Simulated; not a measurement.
# NbCr2: a scan of the volume

Aim, for NbCr2: follow energy and moments against volume.

Program: an electronic-structure code. Level of theory: DFT PBE, scalar-relativistic, plane waves, PAW. These are calculated values, not measurements.

1 further run of the same task is left out (set aside as unsound or not needed).

### Step 1. Starting point

The structure is cubic, space group Fd-3m (No. 227). The conventional cell has a = 6.974 Å, b = 6.974 Å, c = 6.974 Å, α = 90.00°, β = 90.00°, γ = 90.00°. Nb (site symmetry -43m) is surrounded by 12 Cr at 2.89 Å and 4 Nb at 3.02 Å. Around Cr (site symmetry -3m) lie 6 Cr at 2.47 Å.

Structure file:

```cif
data_structure
_symmetry_space_group_name_H-M 'Fd-3m:1'
_symmetry_Int_Tables_number 227
_cell_length_a 6.9740
_cell_length_b 6.9740
_cell_length_c 6.9740
_cell_angle_alpha 90.000
_cell_angle_beta 90.000
_cell_angle_gamma 90.000
_cell_volume 339.19
loop_
_atom_site_label
_atom_site_type_symbol
_atom_site_symmetry_multiplicity
_atom_site_Wyckoff_symbol
_atom_site_fract_x
_atom_site_fract_y
_atom_site_fract_z
_atom_site_occupancy
Nb1 Nb 8 a 0.50000 0.00000 0.50000 1
Cr1 Cr 16 d 0.12500 0.62500 0.12500 1
```

The structure comes from the Crystallography Open Database; it is used as listed.

### Step 2. The base run, which the others are set against

input.yaml

```yaml
crystal:
  lattice:
    - [0.0, 3.487, 3.487]
    - [3.487, 0.0, 3.487]
    - [3.487, 3.487, 0.0]
  atoms:
    - { symbol: Nb, position: [0.5, 0.5, 0.5] }
    - { symbol: Nb, position: [0.75, 0.75, 0.75] }
    - { symbol: Cr, position: [0.125, 0.125, 0.125] }
    - { symbol: Cr, position: [0.625, 0.125, 0.125] }
    - { symbol: Cr, position: [0.125, 0.125, 0.625] }
    - { symbol: Cr, position: [0.125, 0.625, 0.125] }
basis:
  ecutwfc: 420
kpoints:
  mp_grid: { grid: [10, 10, 10] }
hamiltonian:
  xc: pbe
scf:
  occupations: { method: gaussian, width: 0.1 }
output:
  forces: true
  stress: true
  eigenvalues: true
  populations: true
```

Its results, from an earlier run: -3769.2927 eV/atom at zero smearing, pressure -2.71 GPa, largest force 0.000 eV/Å, no gap on the mesh, in 6 SCF cycles and 9.3 s.

### Step 3. V/V0 = 1.06, start: large parallel starting moments

input.yaml

```yaml
crystal:
  lattice:
    - [0.0, 3.5553899118, 3.5553899118]
    - [3.5553899118, 0.0, 3.5553899118]
    - [3.5553899118, 3.5553899118, 0.0]
  atoms:
    - { symbol: Nb, position: [0.5, 0.5, 0.5] }
    - { symbol: Nb, position: [0.75, 0.75, 0.75] }
    - { symbol: Cr, position: [0.125, 0.125, 0.125], spin: 4.5 }
    - { symbol: Cr, position: [0.625, 0.125, 0.125], spin: 4.5 }
    - { symbol: Cr, position: [0.125, 0.125, 0.625], spin: 4.5 }
    - { symbol: Cr, position: [0.125, 0.625, 0.125], spin: 4.5 }
basis:
  ecutwfc: 420
kpoints:
  mp_grid: { grid: [10, 10, 10] }
hamiltonian:
  xc: pbe
scf:
  occupations: { method: gaussian, width: 0.1 }
  lower_state_search: "off"
output:
  forces: true
  stress: true
  eigenvalues: true
  populations: true
magnetization:
  spin_polarized: true
```

Started as:

```sh
$ dft run input.yaml --threads 1 --pin off --max-ram 2560MiB --backend cpu --events-out ev --progress --plain --runs-dir out
```

The log of the run (excerpt; [...] marks lines left out):

```text
Warning: RAYON_NUM_THREADS=1 ignored (pool sized by the plan → 1); use --threads N
[...]
Pseudopotentials: kind: paw
Pseudopotential: Nb, paw, valence charge 13, recommended cutoff 420 eV (normal), Nb.paw
Pseudopotential: Cr, paw, valence charge 14, recommended cutoff 420 eV (normal), Cr.paw
Functional definition: PBE
[...]
Crystal: 6 atoms, lattice volume = 89.886 Å³
Basis set: ecut = 420 eV, 1807 PW (Γ), exchange–correlation on 72×72×72 points (8 copies of the dense FFT grid, shifted against one another)
Bands: 60, of which v1, the nominal top of the filled ones, is band 41 counted from 1 (40 counted from 0)
Symmetry: 48 space group operations
Space group: Fd-3m (ITA 227), of the structure as read, at distance tolerance 4.5e-5 Å
Magnetic group: BNS 227.128 (UNI 1630), of the structure as read, at distance tolerance 4.5e-5 Å
k-points: 47 of 1000
[...]
Starting moments: Σ|m| = 18 μB on 4 of 6 sites
[...]
SCF iter   1: F=—  HF=-22615.548882 eV  |F-HF|=—  |Δ(HF+E_count)|=         —  Δρ=2.35e-1 (↑2.35e-1 ↓7.72e-2)  dr2=3.37e1  dr2_m=1.74e1  M=7.070 μB ∫|m|=8.970 μB  β_m=0.30  ethr=3.10e-3  ⟨swp⟩=5.5  Hψ=16992  notcnv=0
[...]
spin=Collinear: Kerker preconditioning applied to the charge; magnetization (m = ρ↑ − ρ↓) channel mixes plain (no charge-response kernel on spin).
[...]
spin-set hold released at iteration 4 (the charge has settled, or the pull on large starting moments outlasts its swing): the magnetisation degrees of freedom join the quasi-Newton model from the next iteration; the mixer history was flushed
[...]
WARN: the starting moments were not kept: the SCF closed with an absolute magnetisation of 1.7e-5 μB, where they sum to 18 μB in size (4 sites). That is at most 0.1 of that sum. Measured as dr2_m measures the in/out step, that magnetisation stands 4.3e-11 eV from none, at or under the [...]
SCF converged after 18 iterations
Magnetization: -0.0000 μB (41.0000 up, 41.0000 down)
Absolute magnetization: 0.0000 μB (∫|ρ↑−ρ↓|, with the PAW one-centre terms)
Spin contamination: 0.0000 ħ² per cell (⟨S²⟩ above its minimum at these occupations)
Per-site moments (μB) at R_I (Å): [(1.4803965097544395e-6, 1.2160391018382108), (1.4803965098851168e-6, 1.2160391018382104), (-3.048284460284725e-6, 1.0370416305133585), (-3.0482844602575904e-6, 1.0370416305133585), (-3.0482844603233197e-6, 1.0370416305133585), (-3.0482844608734126e-6, [...]
Free energy (F): -22615.503109 eV
[...]
E sigma→0 (E₀):  -22615.483583 eV
Entropy (-TS):   -0.039052 eV (-6.509 meV/atom)
Fermi energy:    16.960026 eV
[...]
--- Forces (eV/Å), atoms counted from 1 ---
  atom   1  Nb     0.00000000    -0.00000000     0.00000000
  atom   2  Nb    -0.00000000     0.00000000    -0.00000000
  atom   3  Cr     0.00000000    -0.00000000     0.00000000
  atom   4  Cr     0.00000000    -0.00000000     0.00000000
  atom   5  Cr     0.00000000    -0.00000000     0.00000000
  atom   6  Cr     0.00000000    -0.00000000    -0.00000000
[...]
--- Stress (GPa, compression-positive) ---
      -13.861916       0.000000      -0.000000
        0.000000     -13.861916       0.000000
       -0.000000       0.000000     -13.861916
  P = ⅓ Tr σ = -13.8619 GPa (-138.619 kbar)
--- Band table (eV; the first three rows and the last of 94) ---
[...]
--- Löwdin populations: 6 sites ---
  site symbol       q [e]    m [muB]
     0     Nb     12.8842     0.0000
     1     Nb     12.8842     0.0000
     2     Cr     13.9263    -0.0000
     3     Cr     13.9263    -0.0000
     4     Cr     13.9263    -0.0000
     5     Cr     13.9263    -0.0000
  spilling = 0.006420 (of n_electrons = 82.000000)
```

It took 43 s on 1 thread of Intel Xeon at 2.60GHz (Ice Lake), shared host; peak memory 0.67 GiB.

Read-out: -3769.2473 eV/atom at zero smearing, pressure -13.86 GPa and no gap on the mesh. The moments have vanished. The log warns that the starting moments were lost.

### Step 4. V/V0 = 1.12, start: large parallel starting moments

input.yaml, as its differences from that of step 3:

```diff
@@ -2,5 +2,5 @@
   lattice:
-    - [0.0, 3.5553899118, 3.5553899118]
-    - [3.5553899118, 0.0, 3.5553899118]
-    - [3.5553899118, 3.5553899118, 0.0]
+    - [0.0, 3.6212453866, 3.6212453866]
+    - [3.6212453866, 0.0, 3.6212453866]
+    - [3.6212453866, 3.6212453866, 0.0]
   atoms:
```

Started as:

```sh
$ dft run input.yaml --threads 1 --pin off --max-ram 2560MiB --backend cpu --events-out ev --progress --plain --runs-dir out
```

The log of the run (excerpt; [...] marks lines left out):

```text
Warning: RAYON_NUM_THREADS=1 ignored (pool sized by the plan → 1); use --threads N
[...]
[... 4 set-up lines as earlier in the session ...]
[...]
Crystal: 6 atoms, lattice volume = 94.974 Å³
Basis set: ecut = 420 eV, 1837 PW (Γ), exchange–correlation on 72×72×72 points (8 copies of the dense FFT grid, shifted against one another)
Bands: 60, of which v1, the nominal top of the filled ones, is band 41 counted from 1 (40 counted from 0)
[... 1 set-up line as earlier in the session ...]
Space group: Fd-3m (ITA 227), of the structure as read, at distance tolerance 4.6e-5 Å
Magnetic group: BNS 227.128 (UNI 1630), of the structure as read, at distance tolerance 4.6e-5 Å
k-points: 47 of 1000
[...]
Starting moments: Σ|m| = 18 μB on 4 of 6 sites
[...]
WARN: the starting moments were not kept: the SCF closed with an absolute magnetisation of 4.1e-5 μB, where they sum to 18 μB in size (4 sites). That is at most 0.1 of that sum. Measured as dr2_m measures the in/out step, that magnetisation stands 2.2e-10 eV from none, at or under the [...]
Free energy (F): -22614.927032 eV
[...]
E sigma→0 (E₀):  -22614.907036 eV
Entropy (-TS):   -0.039992 eV (-6.665 meV/atom)
Fermi energy:    15.882446 eV
[...]
--- Forces (eV/Å), atoms counted from 1 ---
  atom   1  Nb    -0.00000000     0.00000000     0.00000000
  atom   2  Nb     0.00000000     0.00000000    -0.00000000
  atom   3  Cr     0.00000000    -0.00000000    -0.00000000
  atom   4  Cr     0.00000000    -0.00000000    -0.00000000
  atom   5  Cr     0.00000000    -0.00000000    -0.00000000
  atom   6  Cr     0.00000000    -0.00000000    -0.00000000
[...]
--- Stress (GPa, compression-positive) ---
      -21.983645      -0.000000      -0.000000
        0.000000     -21.983645      -0.000000
       -0.000000       0.000000     -21.983645
  P = ⅓ Tr σ = -21.9836 GPa (-219.836 kbar)
--- Band table (eV; the first three rows and the last of 94) ---
[...]
--- Löwdin populations: 6 sites ---
  site symbol       q [e]    m [muB]
     0     Nb     12.8709    -0.0000
     1     Nb     12.8709    -0.0000
     2     Cr     13.9257     0.0000
     3     Cr     13.9257     0.0000
     4     Cr     13.9257     0.0000
     5     Cr     13.9257     0.0000
  spilling = 0.006775 (of n_electrons = 82.000000)
```

It took 51 s on 1 thread of Intel Xeon at 2.60GHz (Ice Lake), shared host; peak memory 0.68 GiB.

This run gives -3769.1512 eV/atom at zero smearing, pressure -21.98 GPa and no gap on the mesh. The moments have vanished. The log warns that the starting moments were lost.

### Step 5. V/V0 = 1.2, start: large parallel starting moments

input.yaml, as its differences from that of step 4:

```diff
@@ -2,5 +2,5 @@
   lattice:
-    - [0.0, 3.6212453866, 3.6212453866]
-    - [3.6212453866, 0.0, 3.6212453866]
-    - [3.6212453866, 3.6212453866, 0.0]
+    - [0.0, 3.7054904307, 3.7054904307]
+    - [3.7054904307, 0.0, 3.7054904307]
+    - [3.7054904307, 3.7054904307, 0.0]
   atoms:
```

Started as:

```sh
$ dft run input.yaml --threads 1 --pin off --max-ram 2560MiB --backend cpu --events-out ev --progress --plain --runs-dir out
```

The log of the run (excerpt; [...] marks lines left out):

```text
Warning: RAYON_NUM_THREADS=1 ignored (pool sized by the plan → 1); use --threads N
[...]
[... 4 set-up lines as earlier in the session ...]
[...]
Crystal: 6 atoms, lattice volume = 101.758 Å³
Basis set: ecut = 420 eV, 1989 PW (Γ), exchange–correlation on 72×72×72 points (8 copies of the dense FFT grid, shifted against one another)
Bands: 60, of which v1, the nominal top of the filled ones, is band 41 counted from 1 (40 counted from 0)
[... 1 set-up line as earlier in the session ...]
Space group: Fd-3m (ITA 227), of the structure as read, at distance tolerance 4.7e-5 Å
Magnetic group: BNS 227.128 (UNI 1630), of the structure as read, at distance tolerance 4.7e-5 Å
k-points: 47 of 1000
[...]
Starting moments: Σ|m| = 18 μB on 4 of 6 sites
[...]
WARN: the starting moments were not kept: the SCF closed with an absolute magnetisation of 6.4e-5 μB, where they sum to 18 μB in size (4 sites). That is at most 0.1 of that sum. Measured as dr2_m measures the in/out step, that magnetisation stands 7.4e-10 eV from none, at or under the [...]
Free energy (F): -22613.827788 eV
[...]
E sigma→0 (E₀):  -22613.806705 eV
Entropy (-TS):   -0.042167 eV (-7.028 meV/atom)
Fermi energy:    14.606401 eV
[...]
--- Forces (eV/Å), atoms counted from 1 ---
  atom   1  Nb    -0.00000000    -0.00000000     0.00000000
  atom   2  Nb    -0.00000000    -0.00000000     0.00000000
  atom   3  Cr     0.00000000    -0.00000000     0.00000000
  atom   4  Cr     0.00000000    -0.00000000    -0.00000000
  atom   5  Cr     0.00000000     0.00000000     0.00000000
  atom   6  Cr     0.00000000     0.00000000    -0.00000000
[...]
--- Stress (GPa, compression-positive) ---
      -29.381710      -0.000000      -0.000000
       -0.000000     -29.381710      -0.000000
       -0.000000      -0.000000     -29.381710
  P = ⅓ Tr σ = -29.3817 GPa (-293.817 kbar)
--- Band table (eV; the first three rows and the last of 94) ---
[...]
--- Löwdin populations: 6 sites ---
  site symbol       q [e]    m [muB]
     0     Nb     12.8561     0.0000
     1     Nb     12.8561     0.0000
     2     Cr     13.9249    -0.0000
     3     Cr     13.9249    -0.0000
     4     Cr     13.9249    -0.0000
     5     Cr     13.9249    -0.0000
  spilling = 0.007174 (of n_electrons = 82.000000)
```

It took 49 s on 1 thread of Intel Xeon at 2.60GHz (Ice Lake), shared host; peak memory 0.69 GiB.

This run gives -3768.9678 eV/atom at zero smearing, pressure -29.38 GPa and no gap on the mesh. The moments have vanished. The log warns that the starting moments were lost.

### Step 6. V/V0 = 1.3, start: large parallel starting moments

input.yaml, as its differences from that of step 5:

```diff
@@ -2,5 +2,5 @@
   lattice:
-    - [0.0, 3.7054904307, 3.7054904307]
-    - [3.7054904307, 0.0, 3.7054904307]
-    - [3.7054904307, 3.7054904307, 0.0]
+    - [0.0, 3.8056869832, 3.8056869832]
+    - [3.8056869832, 0.0, 3.8056869832]
+    - [3.8056869832, 3.8056869832, 0.0]
   atoms:
```

Started as:

```sh
$ dft run input.yaml --threads 1 --pin off --max-ram 2560MiB --backend cpu --events-out ev --progress --plain --runs-dir out
```

The log of the run (excerpt; [...] marks lines left out):

```text
Warning: RAYON_NUM_THREADS=1 ignored (pool sized by the plan → 1); use --threads N
[...]
[... 4 set-up lines as earlier in the session ...]
[...]
Crystal: 6 atoms, lattice volume = 110.237 Å³
Basis set: ecut = 420 eV, 2109 PW (Γ), exchange–correlation on 72×72×72 points (8 copies of the dense FFT grid, shifted against one another)
Bands: 60, of which v1, the nominal top of the filled ones, is band 41 counted from 1 (40 counted from 0)
[... 1 set-up line as earlier in the session ...]
Space group: Fd-3m (ITA 227), of the structure as read, at distance tolerance 4.8e-5 Å
Magnetic group: BNS 227.128 (UNI 1630), of the structure as read, at distance tolerance 4.8e-5 Å
k-points: 47 of 1000
[...]
Starting moments: Σ|m| = 18 μB on 4 of 6 sites
[...]
WARN: the starting moments were not kept: the SCF closed with an absolute magnetisation of 2.3e-4 μB, where they sum to 18 μB in size (4 sites). That is at most 0.1 of that sum. Measured as dr2_m measures the in/out step, that magnetisation stands 8.2e-9 eV from none, at or under the [...]
Free energy (F): -22612.113542 eV
[...]
E sigma→0 (E₀):  -22612.090615 eV
Entropy (-TS):   -0.045853 eV (-7.642 meV/atom)
Fermi energy:    13.223134 eV
[...]
--- Forces (eV/Å), atoms counted from 1 ---
  atom   1  Nb    -0.00000000    -0.00000000    -0.00000000
  atom   2  Nb    -0.00000000    -0.00000000     0.00000000
  atom   3  Cr     0.00000000    -0.00000000    -0.00000000
  atom   4  Cr     0.00000000    -0.00000000    -0.00000000
  atom   5  Cr     0.00000000    -0.00000000    -0.00000000
  atom   6  Cr     0.00000000    -0.00000000    -0.00000000
[...]
--- Stress (GPa, compression-positive) ---
      -34.823260       0.000000      -0.000000
        0.000000     -34.823260       0.000000
       -0.000000      -0.000000     -34.823260
  P = ⅓ Tr σ = -34.8233 GPa (-348.233 kbar)
--- Band table (eV; the first three rows and the last of 94) ---
[...]
--- Löwdin populations: 6 sites ---
  site symbol       q [e]    m [muB]
     0     Nb     12.8419     0.0000
     1     Nb     12.8419     0.0000
     2     Cr     13.9237    -0.0000
     3     Cr     13.9237    -0.0000
     4     Cr     13.9237    -0.0000
     5     Cr     13.9237    -0.0000
  spilling = 0.007577 (of n_electrons = 82.000000)
```

It took 84 s on 1 thread of Intel Xeon at 2.60GHz (Ice Lake), shared host; peak memory 0.73 GiB.

Read-out: -3768.6818 eV/atom at zero smearing, pressure -34.82 GPa and no gap on the mesh. The moments have vanished. The log warns that the starting moments were lost.

### Step 7. The sweep of the volume side by side

The cell is scaled evenly at fixed fractional positions; V0 is the volume of the base cell. Start: large parallel starting moments.

```
V/V0  energy above the lowest (meV/atom)  pressure (GPa)
1.06                                0.00           -13.9
1.12                                96.1           -22.0
1.20                                 279           -29.4
1.30                                 565           -34.8
```

### Step 8. Outcome

```
                                             quantity        value
lowest point, start “large parallel starting moments”  V/V0 = 1.06
```

For the start “large parallel starting moments” the lowest point lies at V/V0 = 1.06, the smallest volume tried; all points are expanded cells, and the minimum lies below them. From this start no run keeps a moment; that shows where this start leads, and other orders were not tried at these volumes.
